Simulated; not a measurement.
**VPt3: guest atoms put in**

This session takes VPt3 and sets out to test it as a host for H.

Method: DFT PBE, scalar-relativistic, plane waves, PAW.

6 further runs of the same task are left out: 2 that didn't finish, 4 set aside as unsound or not needed.

### Step 1. The system as given

The structure is tetragonal, space group I4/mmm (No. 139). Conventional cell: a = 3.888 Å, b = 3.888 Å, c = 7.924 Å, α = 90.00°, β = 90.00°, γ = 90.00°. Around V (site symmetry 4/mmm) lie 12 Pt at 2.75 to 2.78 Å. Pt (site symmetry 4/mmm) has 4 V at 2.75 Å and 8 Pt at 2.78 Å as nearest neighbours. Pt (site symmetry -4m2) is surrounded by 8 Pt at 2.75 to 2.78 Å and 4 V at 2.78 Å.

As a file:

```xyz
4
Lattice="-1.9439 1.9439 3.9619 1.9439 -1.9439 3.9619 1.9439 1.9439 -3.9619" Properties=species:S:1:pos:R:3 pbc="T T T"
V     0.0000    0.0000    0.0000
Pt    0.0000    0.0000    3.9619
Pt    0.0000    1.9439    1.9810
Pt    1.9439    0.0000    1.9810
```

This cell was relaxed beforehand with the same method: volume 14.97 Å³/atom, gap on the mesh none (metal), site moments up to 0.7 μB.

Its energy, with the smearing taken to zero, is -40483.2906 eV for the 4-atom cell on a 12×12×12 mesh; differences below count from it.

### Step 2. Case: 2 H put on empty site 1 in one host cell


The cell holds 1 V, 3 Pt, 2 H: a = 4.822 Å, b = 4.822 Å, c = 4.822 Å, α = 132.45°, β = 132.45°, γ = 69.51°.

### Step 3. Probe: one point at the start

Contents of input.yaml:

```yaml
crystal:
  lattice:
    - [-1.9439098889, 1.9439098889, 3.9619456363]
    - [1.9439098889, -1.9439098889, 3.9619456363]
    - [1.9439098889, 1.9439098889, -3.9619456363]
  atoms:
    - { symbol: V, position: [1.0, 1.0, 1.0], spin: 0.79 }
    - { symbol: Pt, position: [0.5, 0.5, 0.0] }
    - { symbol: Pt, position: [0.75, 0.25, 0.5] }
    - { symbol: Pt, position: [0.25, 0.75, 0.5] }
    - { symbol: H, position: [0.25, 0.25, 0.0] }
    - { symbol: H, position: [0.75, 0.75, 0.0] }
basis:
  ecutwfc: 420
kpoints:
  mp_grid: { grid: [6, 6, 6] }
hamiltonian:
  xc: pbe
scf:
  occupations: { method: gaussian, width: 0.1 }
  lower_state_search: "off"
output:
  forces: true
  stress: true
  eigenvalues: true
  populations: true
magnetization:
  spin_polarized: true
```

Run with:

```console
dft run input.yaml --threads 2 --pin off --max-ram 5120MiB --backend cpu --events-out ev --progress --plain --runs-dir out
```

The program printed (excerpt; [...] marks lines left out):

```text
[...]
SCF converged after 24 iterations
an eigenvalue changed by more than its tolerance at an iteration that met the thresholds in force, so the SCF went on 1 time: the last check found none over its tolerance
Magnetization: 1.7635 μB (35.3818 up, 33.6182 down)
Absolute magnetization: 1.8639 μB (∫|ρ↑−ρ↓|, with the PAW one-centre terms)
Spin contamination: 0.0695 ħ² per cell (⟨S²⟩ above its minimum at these occupations)
[...]
  atom   4  Pt     0.00000000     0.00000000     0.00000000
  atom   5  H      0.00000000     0.00000000    -0.02177264
  atom   6  H      0.00000000     0.00000000     0.02177264
[...]
--- Stress (GPa, compression-positive) ---
       29.553796       0.000000      -0.000000
        0.000000      29.553796      -0.000000
        0.000000       0.000000      28.450419
  P = ⅓ Tr σ = 29.1860 GPa (291.860 kbar)
--- Band table (eV; the first three rows and the last of 60) ---
[...]
--- Löwdin populations: 6 sites ---
  site symbol       q [e]    m [muB]
     0      V     12.6688     1.7145
     1     Pt     17.9553    -0.0203
     2     Pt     17.7776     0.0404
     3     Pt     17.7776     0.0404
     4      H      1.0777    -0.0097
     5      H      1.0777    -0.0097
  spilling = 0.009644 (of n_electrons = 69.000000)
```

Run time: 13 s. Hardware: 2 threads of Arm Neoverse V1, shared host; peak memory 0.44 GiB.

The probe gives pressure 29.2 GPa, largest force 0.02 eV/Å, gap on this mesh none (metal). Stress or forces are large, so a loose relaxation on a coarse mesh comes first.

### Step 4. Rough relaxation on the coarse mesh

input.yaml: that of step 3 with these lines changed.

```diff
@@ -6,3 +6,3 @@
   atoms:
-    - { symbol: V, position: [1.0, 1.0, 1.0], spin: 0.79 }
+    - { symbol: V, position: [1.0, 1.0, 1.0], spin: 1.33 }
     - { symbol: Pt, position: [0.5, 0.5, 0.0] }
@@ -15,3 +15,3 @@
 kpoints:
-  mp_grid: { grid: [6, 6, 6] }
+  mp_grid: { grid: [8, 8, 8] }
 hamiltonian:
@@ -20,3 +20,2 @@
   occupations: { method: gaussian, width: 0.1 }
-  lower_state_search: "off"
 output:
@@ -28 +27,6 @@
   spin_polarized: true
+relax:
+  adjacent_minimum: "off"
+  f_tol: 0.0325
+  max_steps: 70
+  cell: { stress_tol: 0.24 }
```

Run with:

```console
dft run input.yaml --threads 2 --pin off --max-ram 5120MiB --backend cpu --events-out ev --progress --plain --runs-dir out
```

The program printed (excerpt; [...] marks lines left out):

```text
Warning: RAYON_NUM_THREADS=2 ignored (pool sized by the plan → 2); use --threads N
[...]
Pseudopotentials: kind: paw
Pseudopotential: V, paw, valence charge 13, recommended cutoff 420 eV (normal), V.paw
Pseudopotential: Pt, paw, valence charge 18, recommended cutoff 420 eV (normal), Pt.paw
Pseudopotential: H, paw, valence charge 1, recommended cutoff 420 eV (normal), H.paw
Functional definition: PBE
[...]
Crystal: 6 atoms, lattice volume = 59.885 Å³
[...]
spin=Collinear: Kerker preconditioning applied to the charge; magnetization (m = ρ↑ − ρ↓) channel mixes plain (no charge-response kernel on spin).
[...]
SCF iter   8: F=—  HF=-40513.314271 eV  |F-HF|=—  |Δ(HF+E_count)|=   5.01e-8  Δρ=1.89e-5 (↑1.89e-5 ↓4.67e-6)  dr2=3.78e-7  dr2_m=4.62e-8  M=1.996 μB ∫|m|=2.173 μB  β_m=0.93  ethr=2.77e-9  ⟨swp⟩=1.5  Hψ=5171  notcnv=0
```

### Step 5. More of the same log: 2 H put on empty site 1 of 1 host cells, relaxed

The log, continued:

```text
SCF iter   9: F=-40513.314271 eV  HF=-40513.314271 eV  |F-HF|=3.90e-7  |Δ(HF+E_count)|=   2.09e-8  Δρ=1.61e-5 (↑1.61e-5 ↓5.10e-6)  dr2=4.29e-7  dr2_m=2.33e-8  M=1.996 μB ∫|m|=2.173 μB  ethr=5.48e-10  ⟨swp⟩=1.9  Hψ=15738  notcnv=0
SCF 3 converged in 9 iterations: F = -40513.314271 eV  dr2 = 4.29e-7
relax step   3: F+E_penalty+E_count = -40513.31427077 eV  Δ(F+E_penalty+E_count) = -5.846e-2 eV  max|allowed force component| = 1.154e-1 eV/Å  Δτ_max = 0.0198 Å  P = -1.362 GPa  Ω = 67.168 Å³  energy of the carried Pulay correction = -7.083e-3 eV  (9 SCF iters, dr2 threshold 6.00e-7 eV, accepted)
[... 15 lines left out ...]
relax step   4: F+E_penalty+E_count = -40513.32193420 eV  Δ(F+E_penalty+E_count) = -7.663e-3 eV  max|allowed force component| = 8.123e-2 eV/Å  Δτ_max = 0.0267 Å  P = +0.375 GPa  Ω = 66.682 Å³  energy of the carried Pulay correction = -6.630e-3 eV  (9 SCF iters, dr2 threshold 6.00e-7 eV, accepted)
[... 14 lines left out ...]
relax step   5: F+E_penalty+E_count = -40513.32801206 eV  Δ(F+E_penalty+E_count) = -6.078e-3 eV  max|allowed force component| = 5.336e-2 eV/Å  Δτ_max = 0.0452 Å  P = +0.515 GPa  Ω = 66.758 Å³  energy of the carried Pulay correction = -6.698e-3 eV  (9 SCF iters, dr2 threshold 5.72e-7 eV, accepted)
[... 15 lines left out ...]
relax step   6: F+E_penalty+E_count = -40513.33214738 eV  Δ(F+E_penalty+E_count) = -4.135e-3 eV  max|allowed force component| = 4.659e-2 eV/Å  Δτ_max = 0.0967 Å  P = +0.414 GPa  Ω = 67.080 Å³  energy of the carried Pulay correction = -6.998e-3 eV  (10 SCF iters, dr2 threshold 6.00e-7 eV, accepted)
[... 14 lines left out ...]
relax step   7: F+E_penalty+E_count = -40513.33388149 eV  Δ(F+E_penalty+E_count) = -1.734e-3 eV  max|allowed force component| = 1.550e-3 eV/Å  Δτ_max = 0.0290 Å  P = +0.008 GPa  Ω = 67.099 Å³  energy of the carried Pulay correction = -7.020e-3 eV  (9 SCF iters, dr2 threshold 6.00e-7 eV, accepted)
Initial wavefunctions: pseudopotential atomic-orbital guess (no wavefunctions were taken with the density)
iter 1 solved again at ethr=5.43e-8 eV; its pass at ethr=3.10e-3 eV (dr2=3.75e-5 eV) is discarded
SCF iter   1: F=—  HF=-40513.340954 eV  |F-HF|=—  |Δ(HF+E_count)|=         —  Δρ=2.37e-4 (↑2.37e-4 ↓2.21e-4)  dr2=1.14e-5  dr2_m=5.46e-7  M=2.035 μB ∫|m|=2.227 μB  β_m=0.65  ethr=5.43e-8  ⟨swp⟩=3.2  Hψ=28923  notcnv=0
preconditioner: auto → Kerker (q_TF=auto, 2.435 Å⁻¹)  [metal: Δε(μ)=0.009 eV  Ē_g=7.067 eV  σ=0.100 eV  W_gap=0.05  n_scr=14 (ndim 8)  ℏωp=27.6 eV  f_vac=0.000  D(μ)=3.90/eV (n_scr^D=36)]
spin=Collinear: Kerker preconditioning applied to the charge; magnetization (m = ρ↑ − ρ↓) channel mixes plain (no charge-response kernel on spin).
SCF iter   2: F=—  HF=-40513.341138 eV  |F-HF|=—  |Δ(HF+E_count)|=   1.84e-4  Δρ=8.82e-5 (↑8.82e-5 ↓8.25e-5)  dr2=1.78e-6  dr2_m=7.74e-8  M=2.035 μB ∫|m|=2.227 μB  β_m=0.65  ethr=1.65e-8  ⟨swp⟩=2.7  Hψ=8282  notcnv=0
SCF iter   3: F=—  HF=-40513.341165 eV  |F-HF|=—  |Δ(HF+E_count)|=   2.74e-5  Δρ=9.66e-6 (↑9.66e-6 ↓5.30e-6)  dr2=3.31e-8  dr2_m=1.19e-8  M=2.035 μB ∫|m|=2.227 μB  β_m=0.69  ethr=2.57e-9  ⟨swp⟩=2.0  Hψ=8836  notcnv=0
SCF iter   4: F=—  HF=-40513.341165 eV  |F-HF|=—  |Δ(HF+E_count)|=   5.76e-7  Δρ=5.06e-6 (↑5.06e-6 ↓2.12e-6)  dr2=1.89e-8  dr2_m=3.52e-9  M=2.035 μB ∫|m|=2.227 μB  β_m=0.85  ethr=4.79e-11  ⟨swp⟩=2.0  Hψ=8212  notcnv=0
SCF iter   5: F=—  HF=-40513.341165 eV  |F-HF|=—  |Δ(HF+E_count)|=   7.45e-8  Δρ=4.21e-6 (↑4.21e-6 ↓1.25e-6)  dr2=3.01e-8  dr2_m=2.01e-9  M=2.035 μB ∫|m|=2.227 μB  β_m=0.92  ethr=2.74e-11  ⟨swp⟩=2.0  Hψ=7654  notcnv=0
SCF iter   6: F=—  HF=-40513.341165 eV  |F-HF|=—  |Δ(HF+E_count)|=   1.75e-8  Δρ=1.48e-6 (↑1.48e-6 ↓1.24e-6)  dr2=9.85e-9  dr2_m=5.59e-11  M=2.035 μB ∫|m|=2.227 μB  β_m=0.96  ethr=2.74e-11  ⟨swp⟩=2.0  Hψ=8849  notcnv=0
SCF iter   7: F=—  HF=-40513.341165 eV  |F-HF|=—  |Δ(HF+E_count)|=   5.16e-9  Δρ=2.11e-6 (↑2.11e-6 ↓8.23e-7)  dr2=5.34e-9  dr2_m=5.30e-10  M=2.035 μB ∫|m|=2.227 μB  β_m=0.82  ethr=1.43e-11  ⟨swp⟩=2.1  Hψ=8869  notcnv=0
SCF iter   8: F=—  HF=-40513.341165 eV  |F-HF|=—  |Δ(HF+E_count)|=   3.17e-9  Δρ=3.56e-7 (↑3.56e-7 ↓1.71e-7)  dr2=1.74e-10  dr2_m=1.10e-11  M=2.035 μB ∫|m|=2.227 μB  β_m=0.91  ethr=7.73e-12  ⟨swp⟩=2.0  Hψ=8840  notcnv=0
SCF iter   9: F=—  HF=-40513.341165 eV  |F-HF|=—  |Δ(HF+E_count)|=  3.20e-10  Δρ=1.91e-7 (↑1.91e-7 ↓4.48e-8)  dr2=2.60e-11  dr2_m=6.86e-12  M=2.035 μB ∫|m|=2.227 μB  β_m=0.95  ethr=1.00e-12  ⟨swp⟩=2.2  Hψ=7100  notcnv=0
SCF iter  10: F=-40513.341165 eV  HF=-40513.341165 eV  |F-HF|=2.18e-11  |Δ(HF+E_count)|=  4.37e-11  Δρ=1.54e-7 (↑1.54e-7 ↓3.74e-8)  dr2=3.56e-11  dr2_m=2.43e-12  M=2.035 μB ∫|m|=2.227 μB  ethr=1.00e-12  ⟨swp⟩=2.0  Hψ=11950  notcnv=0
SCF 8 converged in 10 iterations: F = -40513.341165 eV  dr2 = 3.56e-11
relax step   8: F+E_penalty+E_count = -40513.34116462 eV  Δ(F+E_penalty+E_count) = -7.283e-3 eV  max|allowed force component| = 1.554e-3 eV/Å  Δτ_max = 0.0000 Å  P = +0.051 GPa  Ω = 67.099 Å³  stress off target by 1.08e-1 GPa  SCF on the basis re-selected at this cell (its energy is not comparable with the rows above)  (10 SCF iters)
basis re-selected at this cell: Δ(F+E_penalty+E_count) = -7.283e-3 eV, ΔP = +0.042 GPa vs the last step (what re-selecting the basis moved, of the pressure what is left beyond the Pulay correction that the steps carried, after the strain that the cell walked since its last selection, with what the two solves' SCF thresholds leave and, on support functions, any second-order correction that the steps lacked; it is no measure of the basis error at this ecutwfc). This SCF's stress stands 1.08e-1 GPa from its target on what of the cell is left free (relax.cell.stress_tol is 2.40e-1 GPa) and its largest allowed force component is 1.55e-3 eV/Å (relax.f_tol is 3.25e-2 eV/Å): within both
SCF converged after 10 iterations
Magnetization: 2.0348 μB (35.5174 up, 33.4826 down)
Absolute magnetization: 2.2340 μB (∫|ρ↑−ρ↓|, with the PAW one-centre terms)
Spin contamination: 0.1046 ħ² per cell (⟨S²⟩ above its minimum at these occupations)
Per-site moments (μB) at R_I (Å): [(1.5890756652912839, 0.9194004339419758), (-0.011953429786631858, 0.7839260480902773), (0.017736614908109072, 0.8341632944934163), (0.01773661490810909, 0.8341632944934163), (-0.0009706495245510727, 0.7839260480902773), (-0.0009706495245510729, 0.7839260480902779)]
Free energy (F): -40513.341165 eV
Harris-Foulkes:  -40513.341165 eV  (|F-HF|=2.18e-11)
Internal energy: -40513.321677 eV  (E = F + TS)
E sigma→0 (E₀):  -40513.331421 eV
Entropy (-TS):   -0.019488 eV (-3.248 meV/atom)
Fermi energy:    20.001293 eV
--- Per-component energies (eV) ---
  E_band       = -682.937433
  E_kinetic    = 2275.020639
  E_local      = -5873.513528  (includes V_loc(G=0)·N_el)
  E_nonlocal   = 558.521265
  E_hartree    = 2259.877878
  E_xc         = -933.794376
  E_vxc        = -1097.255216  (∫ρ·V_xc dr)
  E_paw        = -29476.796726  (= ΣΔE_a)
  E_vpaw       = -1065.465561  (= ΣTr[D̂ρ^β])
  E_aug_tail   = -0.000801  (compensation charges beyond the density's cutoff)
  E_ewald      = -9322.636028
  E_smearing   = -0.019488  (= −TS)
  E_closure    = 0.000000  (closes the sum)
  Σ components = -40513.341165   (vs F -40513.341165, Δ=0.00e0)
--- Forces (eV/Å), atoms counted from 1 ---
  atom   1  V      0.00000000     0.00000000    -0.00000000
  atom   2  Pt     0.00000000     0.00000000     0.00000000
  atom   3  Pt     0.00000000    -0.00000000     0.00000000
  atom   4  Pt    -0.00000000     0.00000000     0.00000000
  atom   5  H      0.00000000     0.00000000    -0.00155384
  atom   6  H      0.00000000     0.00000000     0.00155384
  max |Σ_I F_I| component: 1.39e-17 eV/Å
--- Stress (GPa, compression-positive) ---
        0.108274       0.000000       0.000000
        0.000000       0.108274      -0.000000
        0.000000      -0.000000      -0.065038
  P = ⅓ Tr σ = 0.0505 GPa (0.505 kbar)
--- Band table (eV; the first three rows and the last of 118) ---
  k-point 0 ↑: bands = ["-78.9992", "-78.9838", "-78.6056", "-45.4594", "-33.4102", "-33.4102", "-33.2421", "-33.2421", "-33.1745", "-33.0602", "-32.9490", "-32.7640", "-32.7640", "-19.3226", "-19.2786", "-19.2786", "7.8411", "10.5573", "12.8832", "13.6695", "15.1885", "15.1885", "15.4553", "15.5692", "15.5692", "16.6018", "17.1287", "17.1793", "17.1793", "17.4802", "17.8924", "19.0436", "19.3713", "20.1428", "20.1811", "20.4183", "20.4183", "20.9297", "24.4539", "25.3272", "25.3395", "25.4551", "25.4551"]
  k-point 1 ↑: bands = ["-78.9981", "-78.9849", "-78.6056", "-45.4594", "-33.4171", "-33.3829", "-33.2702", "-33.2393", "-33.1632", "-33.0663", "-32.9541", "-32.7648", "-32.7610", "-19.3227", "-19.2804", "-19.2791", "8.1835", "10.8079", "13.1423", "13.8623", "14.8106", "15.2342", "15.3754", "15.5543", "15.6849", "16.7409", "16.8974", "16.9839", "17.2339", "17.4153", "17.6182", "18.8296", "19.0325", "19.1172", "19.9355", "20.3471", "20.5352", "22.1058", "22.9277", "23.8035", "24.7555", "25.5719", "25.7600"]
  k-point 2 ↑: bands = ["-78.9953", "-78.9876", "-78.6056", "-45.4594", "-33.4328", "-33.3379", "-33.3167", "-33.2323", "-33.1340", "-33.0809", "-32.9695", "-32.7666", "-32.7543", "-19.3228", "-19.2832", "-19.2800", "9.1289", "11.5151", "13.8269", "14.0942", "14.2240", "14.2336", "15.3817", "15.8147", "16.2799", "16.3752", "16.5867", "16.8388", "17.0266", "17.1231", "17.3071", "17.9512", "18.9284", "19.2242", "19.4569", "20.0778", "20.1376", "20.9963", "23.4118", "23.4360", "23.5232", "24.6200", "24.6887"]
  k-point 58 ↓: bands = ["-78.9854", "-78.9702", "-78.6135", "-43.6225", "-33.3911", "-33.3911", "-33.2137", "-33.2137", "-33.0979", "-33.0619", "-33.0456", "-32.7709", "-32.7709", "-17.5338", "-17.4474", "-17.4474", "8.9868", "9.6529", "13.8187", "13.9747", "13.9747", "14.1338", "14.2131", "16.2682", "16.5540", "17.0221", "17.3125", "17.3125", "17.9936", "18.5298", "18.5298", "19.1013", "19.4553", "20.8100", "20.8100", "21.5862", "21.5862", "21.6503", "21.6563", "22.3756", "25.6673", "26.2603", "26.7420"]
--- Relaxed structure (7 steps of the walk, 7 accepted, 1 SCFs on fresh bases) ---
  F+E_penalty+E_count = -40513.34116462 eV   max|allowed force component| = 1.554e-3 eV/Å   (the final SCF, on the basis selected at the relaxed cell)
  cell:  # Å, volume = 67.0988 Å³
    - [-2.015535729441517, 2.015535729441517, 4.129276320078191]
    - [2.015535729441517, -2.015535729441517, 4.129276320078191]
    - [2.015535729441517, 2.015535729441517, -4.129276320078191]
  atoms:
    - { symbol: V, position: [1.0, 1.0, 1.0] }
    - { symbol: Pt, position: [0.5, 0.5, -1.2841428278740344e-34] }
    - { symbol: Pt, position: [0.75, 0.25000000000000006, 0.5] }
    - { symbol: Pt, position: [0.25000000000000006, 0.75, 0.5] }
    - { symbol: H, position: [0.26988379610144725, 0.26988379610144725, -9.321560994339793e-34] }
    - { symbol: H, position: [0.7301162038985529, 0.7301162038985529, -9.888239126327751e-34] }
--- Löwdin populations: 6 sites ---
  site symbol       q [e]    m [muB]
     0      V     12.5579     2.0720
     1     Pt     17.9660    -0.0430
     2     Pt     17.8343     0.0096
     3     Pt     17.8343     0.0096
     4      H      1.0823    -0.0135
     5      H      1.0823    -0.0135
  spilling = 0.009318 (of n_electrons = 69.000000)
```

Wall time 98 s (2 threads of Arm Neoverse V1, shared host); peak memory 0.56 GiB.

Step by step:

```tsv
step	energy from step 1 (eV/cell)	largest force component (eV/Å)	pressure (GPa)	volume (Å³)
1	0.0000	0.0191	28.92	59.89
2	-0.4898	0.1746	-6.74	69.05
3	-0.5483	0.1154	-1.36	67.17
4	-0.5560	0.0812	0.37	66.68
5	-0.5620	0.0534	0.52	66.76
6	-0.5662	0.0466	0.41	67.08
7	-0.5679	0.0015	0.01	67.10
8	-0.5752	0.0016	0.05	67.10
```

Step 1 is the start. Step 8 repeats the geometry before on a plane-wave basis chosen anew for that cell, so the energy can jump there without any move; the table keeps such jumps.

| input's cell | before | after | change |
| --- | --- | --- | --- |
| a (Å) | 4.822 | 5.018 | +4.0 % |
| b (Å) | 4.822 | 5.018 | +4.0 % |
| c (Å) | 4.822 | 5.018 | +4.0 % |
| α (°) | 132.45 | 132.63 | +0.18° |
| β (°) | 132.45 | 132.63 | +0.18° |
| γ (°) | 69.51 | 69.23 | -0.28° |
| volume (Å³/atom) | 9.98 | 11.18 | +12.0 % |

The largest move, 0.16 Å, apart from the change of the cell, is shared by several atoms, H5 among them.

### Step 6. Full relaxation

Contents of input.yaml:

```yaml
crystal:
  lattice:
    - [-2.0155357294, 2.0155357294, 4.1292763201]
    - [2.0155357294, -2.0155357294, 4.1292763201]
    - [2.0155357294, 2.0155357294, -4.1292763201]
  atoms:
    - { symbol: V, position: [1.0, 1.0, 1.0], spin: 1.75 }
    - { symbol: Pt, position: [0.5, 0.5, 0.0] }
    - { symbol: Pt, position: [0.75, 0.25, 0.5] }
    - { symbol: Pt, position: [0.25, 0.75, 0.5] }
    - { symbol: H, position: [0.2698837961, 0.2698837961, 0.0] }
    - { symbol: H, position: [0.7301162039, 0.7301162039, 0.0] }
basis:
  ecutwfc: 420
kpoints:
  mp_grid: { grid: [10, 10, 10] }
hamiltonian:
  xc: pbe
scf:
  occupations: { method: gaussian, width: 0.1 }
output:
  forces: true
  stress: true
  eigenvalues: true
  populations: true
magnetization:
  spin_polarized: true
relax:
  adjacent_minimum: "off"
  f_tol: 0.025
  max_steps: 70
  cell: { stress_tol: 0.12 }
```

Run with:

```console
dft run input.yaml --threads 2 --pin off --max-ram 5120MiB --backend cpu --events-out ev --progress --plain --runs-dir out
```

The program printed (excerpt; [...] marks lines left out):

```text
Warning: RAYON_NUM_THREADS=2 ignored (pool sized by the plan → 2); use --threads N
[...]
[... 5 set-up lines as earlier in the session ...]
[...]
Crystal: 6 atoms, lattice volume = 67.099 Å³
[...]
spin=Collinear: Kerker preconditioning applied to the charge; magnetization (m = ρ↑ − ρ↓) channel mixes plain (no charge-response kernel on spin).
[...]
SCF iter   9: F=—  HF=-40513.339967 eV  |F-HF|=—  |Δ(HF+E_count)|=  7.93e-10  Δρ=1.14e-7 (↑1.14e-7 ↓6.37e-8)  dr2=7.07e-12  dr2_m=2.07e-12  M=2.057 μB ∫|m|=2.242 μB  β_m=0.96  ethr=1.00e-12  ⟨swp⟩=2.1  Hψ=15336  notcnv=0
```

(Part 1 of 3 ends here.)
